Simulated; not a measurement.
# LiGa2AuS4: one candidate of a structure search

Aim: relax a trial structure of LiGa2AuS4 and see where it ends.

Method: DFT PBE, scalar-relativistic, plane waves, PAW.

## Step 1: The structure to begin with

Symmetry: P4/mmm, No. 123, tetragonal system. Conventional cell: a = 4.377 Å, b = 4.377 Å, c = 8.466 Å, α = 90.00°, β = 90.00°, γ = 90.00°. Li (site symmetry 4/mmm) is surrounded by 6 S at 2.19 to 2.33 Å. Ga (site symmetry 4mm) is surrounded by 8 S at 2.94 to 3.12 Å. S (site symmetry mmm) is surrounded by 2 Li at 2.19 Å and 4 Ga at 2.94 Å. Around S (site symmetry 4mm) lie 1 Au at 1.90 Å and 1 Li at 2.33 Å. Au (site symmetry 4/mmm) has 2 S at 1.90 Å in its first shell of neighbours.

Coordinates:

```cif
data_structure
_symmetry_space_group_name_H-M 'P4/mmm'
_symmetry_Int_Tables_number 123
_cell_length_a 4.3773
_cell_length_b 4.3773
_cell_length_c 8.4663
_cell_angle_alpha 90.000
_cell_angle_beta 90.000
_cell_angle_gamma 90.000
_cell_volume 162.22
loop_
_atom_site_label
_atom_site_type_symbol
_atom_site_symmetry_multiplicity
_atom_site_Wyckoff_symbol
_atom_site_fract_x
_atom_site_fract_y
_atom_site_fract_z
_atom_site_occupancy
Li1 Li 1 a 0.00000 0.00000 0.00000 1
Ga1 Ga 2 h 0.50000 0.50000 0.76798 1
S1 S 2 f 0.00000 0.50000 0.00000 1
S2 S 2 g 0.00000 0.00000 0.72467 1
Au1 Au 1 b 0.00000 0.00000 0.50000 1
```

A structure generator made this guess: species swapped into a database cell of Ba2ScCuO4 (P4/mmm, No. 123), with Ga on the Ba sites, Li on the Sc sites, Au on the Cu sites and S on the O sites. Its size is a rough estimate.

## Step 2: The guess as it stands, on a coarse mesh

Contents of input.yaml:

```yaml
crystal:
  lattice:
    - [4.3772602, 0.0, 0.0]
    - [0.0, 4.3772602, 0.0]
    - [0.0, 0.0, 8.46627533]
  atoms:
    - { symbol: Li, position: [0.0, 0.0, 0.0] }
    - { symbol: Ga, position: [0.5, 0.5, 0.767977] }
    - { symbol: Ga, position: [0.5, 0.5, 0.232023] }
    - { symbol: S, position: [0.0, 0.5, 0.0] }
    - { symbol: S, position: [0.5, 0.0, 0.0] }
    - { symbol: S, position: [0.0, 0.0, 0.72467101] }
    - { symbol: S, position: [0.0, 0.0, 0.27532899] }
    - { symbol: Au, position: [0.0, 0.0, 0.5] }
basis:
  ecutwfc: 420
kpoints:
  mp_grid: { grid: [4, 4, 2] }
hamiltonian:
  xc: pbe
scf:
  occupations: { method: gaussian, width: 0.1 }
  lower_state_search: "off"
output:
  forces: true
  stress: true
  eigenvalues: true
```

Command:

```console
$ dft run input.yaml --threads 1 --pin off --max-ram 2560MiB --backend cpu --events-out ev --progress --plain --runs-dir out
```

The log of the run, shortened:

```text
Warning: RAYON_NUM_THREADS=1 ignored (pool sized by the plan → 1); use --threads N
[...]
Pseudopotentials: kind: paw
Pseudopotential: Li, paw, valence charge 3, recommended cutoff 420 eV (normal), Li.paw
Pseudopotential: Ga, paw, valence charge 13, recommended cutoff 420 eV (normal), Ga.paw
Pseudopotential: S, paw, valence charge 6, recommended cutoff 420 eV (normal), S.paw
Pseudopotential: Au, paw, valence charge 19, recommended cutoff 420 eV (normal), Au.paw
Functional definition: PBE
[...]
Crystal: 8 atoms, lattice volume = 162.217 Å³
Basis set: ecut = 420 eV, 3197 PW (Γ), exchange–correlation on 60×60×120 points (8 copies of the dense FFT grid, shifted against one another)
[...]
Entropy (-TS):   -0.030301 eV (-3.788 meV/atom)
Fermi energy:    6.799873 eV
[...]
--- Forces (eV/Å), atoms counted from 1 ---
  atom   1  Li    -0.00000000    -0.00000000     0.00000000
  atom   2  Ga     0.00000000     0.00000000     0.59146998
  atom   3  Ga     0.00000000     0.00000000    -0.59146998
  atom   4  S      0.00000000     0.00000000     0.00000000
  atom   5  S      0.00000000     0.00000000     0.00000000
  atom   6  S      0.00000000     0.00000000    10.74936431
  atom   7  S      0.00000000     0.00000000   -10.74936431
  atom   8  Au    -0.00000000    -0.00000000     0.00000000
[...]
--- Stress (GPa, compression-positive) ---
        4.512960       0.000000       0.000000
        0.000000       4.512960       0.000000
        0.000000       0.000000      45.528706
  P = ⅓ Tr σ = 18.1849 GPa (181.849 kbar)
--- Band table (eV; the first three rows and the last of 12) ---
[...]
```

Run time: 12 s. Hardware: 1 thread of Arm Neoverse N1, shared host; peak memory 0.42 GiB.

From the probe: pressure 18.2 GPa, largest force 10.75 eV/Å, gap on this mesh none (metal). A guess like this is first relaxed loosely on the coarse mesh.

## Step 3: Spin check on a coarse mesh

Edit input.yaml of step 2 so:

```diff
@@ -13,3 +13,3 @@
     - { symbol: S, position: [0.0, 0.0, 0.27532899] }
-    - { symbol: Au, position: [0.0, 0.0, 0.5] }
+    - { symbol: Au, position: [0.0, 0.0, 0.5], spin: 1.0 }
 basis:
@@ -27 +27,4 @@
   eigenvalues: true
+  populations: true
+magnetization:
+  spin_polarized: true
```

Command:

```console
$ dft run input.yaml --threads 1 --pin off --max-ram 2560MiB --backend cpu --events-out ev --progress --plain --runs-dir out
```

The log of the run, shortened:

```text
[...]
SCF converged after 21 iterations
Magnetization: -0.0001 μB (35.9999 up, 36.0001 down)
Absolute magnetization: 0.0001 μB (∫|ρ↑−ρ↓|, with the PAW one-centre terms)
Spin contamination: 0.0000 ħ² per cell (⟨S²⟩ above its minimum at these occupations)
[...]
Free energy (F): -24524.165504 eV
[...]
E sigma→0 (E₀):  -24524.150353 eV
Entropy (-TS):   -0.030303 eV (-3.788 meV/atom)
Fermi energy:    6.799886 eV
[...]
  P = ⅓ Tr σ = 18.1850 GPa (181.850 kbar)
--- Band table (eV; the first three rows and the last of 24) ---
[...]
--- Löwdin populations: 8 sites ---
  site symbol       q [e]    m [muB]
     0     Li      2.3785     0.0000
     1     Ga     12.9692    -0.0000
     2     Ga     12.9692    -0.0000
     3      S      6.2688    -0.0001
     4      S      6.2688    -0.0001
     5      S      6.1843     0.0000
     6      S      6.1843     0.0000
     7     Au     18.3312     0.0000
  spilling = 0.006192 (of n_electrons = 72.000000)
```

Run time: 49 s. Hardware: 1 thread of Arm Neoverse N1, shared host; peak memory 0.5 GiB.

Per atom:

| atom | Löwdin electrons |
| --- | --- |
| Li1 | 2.38 |
| Ga2 | 12.97 |
| Ga3 | 12.97 |
| S4 | 6.27 |
| S5 | 6.27 |
| S6 | 6.18 |
| S7 | 6.18 |
| Au8 | 18.33 |

The Löwdin counts miss 0.45 of the 72 electrons, which the atomic orbitals do not span, so they are no charges.

The same cell is solved with trial moments on Au. The largest site moment that stays is 0.00 μB and the cell's total 0.00 μB. The workflow keeps spin only above 0.25 μB on a site, so the next run goes without spin.

[end of part 1 of 4]
